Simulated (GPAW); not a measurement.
# SiGe (P6_3mc) in GPAW: reference runs

How does SiGe come out in PBE? The cell is run as given and disturbed.

Everything below comes from runs of GPAW 26.7.0. Logs are shortened: lines on timing, memory, paths and dates and some standing lists are left out, and cuts for length are marked. The log counts tension as positive stress, the text compression.

## 1. Starting point

It takes space group P6_3mc (No. 186, hexagonal). The conventional cell has a = 3.904 Å, b = 3.904 Å, c = 6.451 Å, α = 90.00°, β = 90.00°, γ = 120.00°. Ge (site symmetry 3m) is surrounded by 4 Si at 2.40 to 2.41 Å. Si (site symmetry 3m) has 4 Ge at 2.40 to 2.41 Å as nearest neighbours.

The cell comes from a database or a generator and needn't be the stable form of this composition.

## 2. Single point, PBE

File run.py:

```python
from ase import Atoms
from ase.dft.bandgap import bandgap
from ase.io import write
from ase.units import Bohr, GPa
from gpaw import GPAW, PW
from gpaw.elf import elf_from_dft_calculation

atoms = Atoms(['Ge', 'Ge', 'Si', 'Si'],
              cell=[[3.9044512986, 0.0, 0.0],
                    [-1.9522256493, 3.3813540124, 0.0],
                    [0.0, 0.0, 6.450783]],
              scaled_positions=[[0.3333333333, 0.6666666667, 0.000392],
                                [0.6666666667, 0.3333333333, 0.500392],
                                [0.3333333333, 0.6666666667, 0.374607],
                                [0.6666666667, 0.3333333333, 0.874607]],
              pbc=True)

calc = GPAW(mode=PW(600),
            xc='PBE',
            kpts={'size': (8, 8, 4), 'gamma': True},
            occupations={'name': 'fermi-dirac', 'width': 0.05},
            nbands=18,
            convergence={'density': 1e-05, 'energy': 1e-05},
            maxiter=150,
            txt='gpaw.txt')
atoms.calc = calc
energy = atoms.get_potential_energy()
forces = atoms.get_forces()
stress = atoms.get_stress()
calc.write('gs.gpw')
write('result.traj', atoms)
print(f'Energy: {energy:.6f} eV')
print('Forces (eV/A):')
print(forces.round(4))
print('Stress (GPa):', (stress / GPa).round(3))
print('Fermi level:', round(calc.get_fermi_level(), 4), 'eV')
print(f'Gap: {bandgap(calc)[0]:.4f} eV, direct: {bandgap(calc, direct=True)[0]:.4f} eV')

# fields on the real-space grid
write('density.cube', atoms, data=calc.get_pseudo_density() * Bohr**3)
write('potential.cube', atoms, data=calc.get_electrostatic_potential())
write('elf.cube', atoms, data=elf_from_dft_calculation(calc).data)
```

Potentials or basis: GPAW PAW data sets (gpaw-data 1.2.1), pw.

Run with:

```bash
$ OMP_NUM_THREADS=1 python run.py
```

gpaw.txt:

```text
__  _  _
 | _ |_)|_||  |
 |__||  | ||/\| - 26.7.0

Input parameters:
  mode=PW(ecut=600.0),
  convergence={'density': 1e-05, 'energy': 1e-05},
  kpts=MonkhorstPack(size=(8, 8, 4), gamma=True),
  maxiter=150,
  nbands=18,
  occupations=Occupations(name='fermi-dirac', width=0.05),
  xc=XC(name='PBE')

Diagonalizing LCAO Hamiltonian
Converting LCAO to pw mode

            Si

            Ge
        Si

        Ge

Atoms  # Å, Bohr magnetons
|   | symbol |         x |        y |        z |    initial magnetic moments |
|---|--------|-----------|----------|----------|-----------------------------|
| 0 |     Ge | -0.000000 | 2.254236 | 0.002529 | ( 0.0000,  0.0000,  0.0000) |
| 1 |     Ge |  1.952226 | 1.127118 | 3.227920 | ( 0.0000,  0.0000,  0.0000) |
| 2 |     Si | -0.000000 | 2.254236 | 2.416508 | ( 0.0000,  0.0000,  0.0000) |
| 3 |     Si |  1.952226 | 1.127118 | 5.641900 | ( 0.0000,  0.0000,  0.0000) |

Unit cell  # Å
| periodic |         x |        y |        z |  lengths |     angles |
|----------|-----------|----------|----------|----------|------------|
|      yes |  3.904451 | 0.000000 | 0.000000 | 3.904451 |  90.000000 |
|      yes | -1.952226 | 3.381354 | 0.000000 | 3.904451 |  90.000000 |
|      yes |  0.000000 | 0.000000 | 6.450783 | 6.450783 | 120.000000 |

Number of symmetries: 6
Symmetry operations  # r_c * U_cc + t_c -> r_c
|   | kind |            matrix            |
|---|------|------------------------------|
| 0 |  σ   |  1, 1, 0,  0,-1, 0,  0, 0, 1 |
| 1 |  E   |  1, 0, 0,  0, 1, 0,  0, 0, 1 |
| 2 |  C3  |  0, 1, 0, -1,-1, 0,  0, 0, 1 |
| 3 |  σ   |  0,-1, 0, -1, 0, 0,  0, 0, 1 |
| 4 |  σ   | -1, 0, 0,  1, 1, 0,  0, 0, 1 |
| 5 |  C3  | -1,-1, 0,  1, 0, 0,  0, 0, 1 |

BZ-sampling:
  Number of BZ points: 256
  Number of IBZ points: 35

  Monkhorst-Pack size: [8, 8, 4]
  Monkhorst-Pack shift: [0.0625, 0.0625, 0.125]

K-points  # in reciprocal-cell coordinates
|     |                                coordinates |     weight |
|-----|--------------------------------------------|------------|
|   0 | (  0.00000000,   0.00000000,   0.00000000) | 0.00390625 |
|   1 | (  0.00000000,   0.00000000,   0.25000000) | 0.00781250 |
|   2 | (  0.00000000,   0.00000000,   0.50000000) | 0.00390625 |
|   3 | (  0.12500000,   0.00000000,  -0.25000000) | 0.02343750 |
|   4 | (  0.12500000,   0.00000000,   0.00000000) | 0.02343750 |
|   5 | (  0.12500000,   0.00000000,   0.25000000) | 0.02343750 |
|   6 | (  0.12500000,   0.00000000,   0.50000000) | 0.02343750 |
|   7 | (  0.25000000,  -0.12500000,   0.00000000) | 0.02343750 |
|   8 | (  0.25000000,  -0.12500000,   0.25000000) | 0.04687500 |
|   9 | (  0.25000000,  -0.12500000,   0.50000000) | 0.02343750 |
| ... |                                            |            |
|  34 | (  0.50000000,   0.50000000,   0.50000000) | 0.01171875 |

Plane wave coefficients: 2864
Cutoff: 600.0 eV

Spin-components: 1 (collinear spins)
Bands:           18
Projectors:      20
Spin-degeneracy: 2
Datatype:        complex128

Parallelization:
  kpt:    1
  domain: 1
  band:   1

Density:
  Valence electrons: 16.0
  Components: 1
  Grid points: [24 24 40]
  Charge: 0.0  # |e|

Potential:
  Grid points: [24 24 40]

species:
  Ge:
    name:    Germanium
    Z:       32.0
    valence: 4
    core:    28
    charge:  0.0  # [|e|]
    compensation charges:
      type: gauss
      rc: 0.32  # [Å]
      lmax: 2
    cutoffs:
      filter: 1.77  # [Å]
      core: 3.42  # [Å]
    projectors
    | kind |    occ | energy [eV] | rcut [Å] |
    |------|--------|-------------|----------|
    |   4s |  2.000 |     -11.726 |    1.005 |
    |   4p |  2.000 |      -3.896 |    1.005 |
    |    s |        |      15.485 |    1.005 |
    |    p |        |      23.315 |    1.005 |
    |    d |        |       0.000 |    1.005 |

    Using partial waves for Ge as LCAO basis

  Si:
    name:    Silicon
    Z:       14.0
    valence: 4
    core:    10
    charge:  0.0  # [|e|]
    compensation charges:
      type: gauss
      rc: 0.33  # [Å]
      lmax: 2
    cutoffs:
      filter: 1.86  # [Å]
      core: 2.06  # [Å]
    projectors
    | kind |    occ | energy [eV] | rcut [Å] |
    |------|--------|-------------|----------|
    |   3s |  2.000 |     -10.812 |    1.058 |
    |   3p |  2.000 |      -4.081 |    1.058 |
    |    s |        |      16.399 |    1.058 |
    |    p |        |      23.130 |    1.058 |
    |    d |        |       0.000 |    1.058 |

    Using partial waves for Si as LCAO basis

Reference energy: -129967.964205  # eV

eigensolver:
  PPCG
  Converge bands: occupied
  niter=2

density mixing:
  MSR1-Mixer
  Pratt-step length: 0.05
  Maximum mixing coefficient: 0.75
  Old densities: 10
  SVD Regularization: 0.005
  Good broyden scale: 1.0
  Trust region scale: 1.0
  Backstep threshold: 4.0
  History deletion threshold: 6.0
  Fourier metric: weight=20.0, sigma=0.015

occupation numbers:
  Fermi-Dirac:
    width: 0.0500  # eV

poisson solver:
  ecut: 4800.0  # eV

xc functional:
  name: PBE with 2 nearest neighbor stencil

convergence criteria:
- Maximum integral of absolute [dens]ity change: 1e-05 electrons / valence electron
- Maximum [total energy] change in last 3 cyles: 1e-05 eV / valence electron
- Maximum integral of absolute [eigenst]ate change: 4e-08 eV^2 / valence electron
maximum number of iterations: 150

SCF iterations
|iter     | |      energy | eigst |  dens |
|---------|-|-------------|-------|-------|
|iter:   1| |  -19.743473 | -0.24 |       |
|iter:   2| |  -19.732888 | -2.55 | -0.86 |
|iter:   3| |  -19.622013 | -2.35 | -0.88 |
|iter:   4| |  -19.621345 | -3.28 | -1.49 |
|iter:   5| |  -19.621616 | -4.90 | -2.37 |
|iter:   6| |  -19.621653 | -6.13 | -3.01 |
|iter:   7| |  -19.621657c| -6.94 | -3.52 |
|iter:   8| |  -19.621657c| -7.58c| -3.83 |
|iter:   9| |  -19.621657c| -7.81c| -4.60 |
|iter:  10| |  -19.621657c| -8.59c| -5.18c|

Converged in 10 steps
Energy contributions relative to reference atoms: (reference = -129967.964205)

Energy contributions:
  Kinetic:          42.464156
  Coulomb:         -37.590223
  Zero:             -0.013781
  External:          0.000000
  Xc:              -24.481713
  Entropy:          -0.000191
  Spinorbit:         0.000000
  ----------------------------
  Free energy:     -19.621752
  Extrapolated:    -19.621657

dipole moment: (0.000119, 0.000205, -17.517778)  # |e|*Ang

Fermi level: 6.086
Eigenvalues  # (at kpt = [0.000, 0.000, 0.000])
| band index |      eig [eV] | occ [0-2] |
|------------|---------------|-----------|
|          0 |        -6.726 |     2.000 |
|          1 |        -4.588 |     2.000 |
|          2 |        -1.561 |     2.000 |
|          3 |         4.317 |     2.000 |
|          4 |         4.317 |     2.000 |
|          5 |         5.585 |     2.000 |
[... 8 lines left out ...]
|         14 |        10.192 |     0.000 |
|         15 |        12.451 |     0.000 |
|        ... |               |           |
|         17 |        12.571 |     0.000 |

Gap: 0.442 eV
Transition (v -> c):
  (s=0, k=0, n=7, [0.00, 0.00, 0.00]) -> (s=0, k=32, n=8, [0.50, 0.50, 0.00])
Direct/indirect transitions are different
Direct gap: 0.473 eV
Transition at: (s=0, k=0, n=7, [0.00, 0.00, 0.00])

Forces  # eV/Ang
|        x |        y |        z |
|----------|----------|----------|
| -0.00000 |  0.00000 |  0.02115 |  # Ge   0
|  0.00000 |  0.00000 |  0.02113 |  # Ge   1
| -0.00000 | -0.00000 | -0.02117 |  # Si   2
|  0.00000 |  0.00000 | -0.02115 |  # Si   3

Stress tensor  # eV/Ang^3
|         x |         y |         z |
|-----------|-----------|-----------|
| -0.018576 |  0.000000 |  0.000000 |
|  0.000000 | -0.018576 |  0.000000 |
|  0.000000 |  0.000000 | -0.017390 |

# Writing to gs.gpw (mode='')
```

Wall time 30 s (1 thread of Arm Neoverse V2, shared host); peak memory 0.2 GiB.

What came out:

```
Free energy            : -19.6218 eV
Pressure               : 2.9 GPa
Largest force          : 0.021 eV/Å
Band gap on the k mesh : 0.44 eV, indirect (least direct gap 0.47 eV)
```

Forces in eV/Å, atoms in the order of the input:
```
Ge   0.000  0.000  0.021
Ge   0.000  0.000  0.021
Si   0.000  0.000 -0.021
Si   0.000  0.000 -0.021
```

Stress tensor (GPa, compression positive):
```
2.98 0.00 0.00
0.00 2.98 0.00
0.00 0.00 2.79
```

## 3. Single point, PBE (atoms moved at random, drawn with an rms of 0.05 Å)

File run.py:

```python
from ase import Atoms
from ase.dft.bandgap import bandgap
from ase.io import write
from ase.units import GPa
from gpaw import GPAW, PW

atoms = Atoms(['Ge', 'Ge', 'Si', 'Si'],
              cell=[[3.9044512986, 0.0, 0.0],
                    [-1.9522256493, 3.3813540124, 0.0],
                    [0.0, 0.0, 6.450783]],
              scaled_positions=[[0.31957, 0.658137, -0.005374],
                                [0.656959, 0.328743, 0.501293],
                                [0.34568, 0.672794, 0.375558],
                                [0.686218, 0.339749, 0.869655]],
              pbc=True)

calc = GPAW(mode=PW(600),
            xc='PBE',
            kpts={'size': (8, 8, 4), 'gamma': True},
            occupations={'name': 'fermi-dirac', 'width': 0.05},
            nbands=18,
            convergence={'density': 1e-05, 'energy': 1e-05},
            maxiter=150,
            txt='gpaw.txt')
atoms.calc = calc
energy = atoms.get_potential_energy()
forces = atoms.get_forces()
stress = atoms.get_stress()
calc.write('gs.gpw')
write('result.traj', atoms)
print(f'Energy: {energy:.6f} eV')
print('Forces (eV/A):')
print(forces.round(4))
print('Stress (GPa):', (stress / GPa).round(3))
print('Fermi level:', round(calc.get_fermi_level(), 4), 'eV')
print(f'Gap: {bandgap(calc)[0]:.4f} eV, direct: {bandgap(calc, direct=True)[0]:.4f} eV')
```

Potentials or basis: GPAW PAW data sets (gpaw-data 1.2.1), pw.

Run with:

```bash
$ OMP_NUM_THREADS=1 python run.py
```

It took 1.7 min on 1 thread of Arm Neoverse V2, shared host; peak memory 0.35 GiB.

Results (log left out):

```yaml
Free_energy: -19.4863 eV
Pressure: 3.3 GPa
Largest_force: 1.687 eV/Å
Band_gap_on_the_k_mesh: 0.23 eV, indirect (least direct gap 0.31 eV)
```

Forces in eV/Å, atoms in the order of the input:
```
Ge   1.420  0.752  0.514
Ge   0.777  0.423 -0.259
Si  -0.781 -0.434 -0.419
Si  -1.416 -0.741  0.164
```

Stress tensor (GPa, compression positive):
```
3.84 0.74 2.17
0.74 3.16 1.15
2.17 1.15 2.90
```

Levels at points of the mesh, in eV from the valence-band top:
| k point | band 5 | band 6 | band 7 | band 8 | band 9 | band 10 | band 11 | band 12 |
| --- | --- | --- | --- | --- | --- | --- | --- | --- |
| (0.00, 0.00, 0.00) | -1.73 | -0.58 | -0.03 | 0.00 | 0.31 | 1.35 | 1.79 | 1.93 |
| (0.00, 0.00, 0.50) | -1.46 | -1.37 | -0.85 | -0.74 | 1.03 | 1.15 | 2.52 | 2.68 |
| (0.00, 0.50, 0.00) | -4.88 | -3.30 | -3.12 | -1.67 | 0.24 | 1.83 | 3.11 | 3.15 |
| (0.00, 0.50, 0.50) | -2.97 | -2.85 | -2.49 | -2.47 | 0.44 | 0.64 | 1.50 | 1.83 |
| (0.50, 0.00, 0.00) | -4.83 | -3.31 | -3.18 | -1.65 | 0.30 | 1.93 | 3.20 | 3.22 |
| (0.50, 0.00, 0.50) | -2.80 | -2.78 | -2.62 | -2.50 | 0.38 | 0.70 | 1.47 | 1.93 |
| (0.50, 0.50, 0.00) | -4.88 | -3.31 | -3.11 | -1.68 | 0.23 | 1.82 | 3.09 | 3.15 |
| (0.50, 0.50, 0.50) | -2.96 | -2.85 | -2.51 | -2.48 | 0.43 | 0.65 | 1.49 | 1.84 |
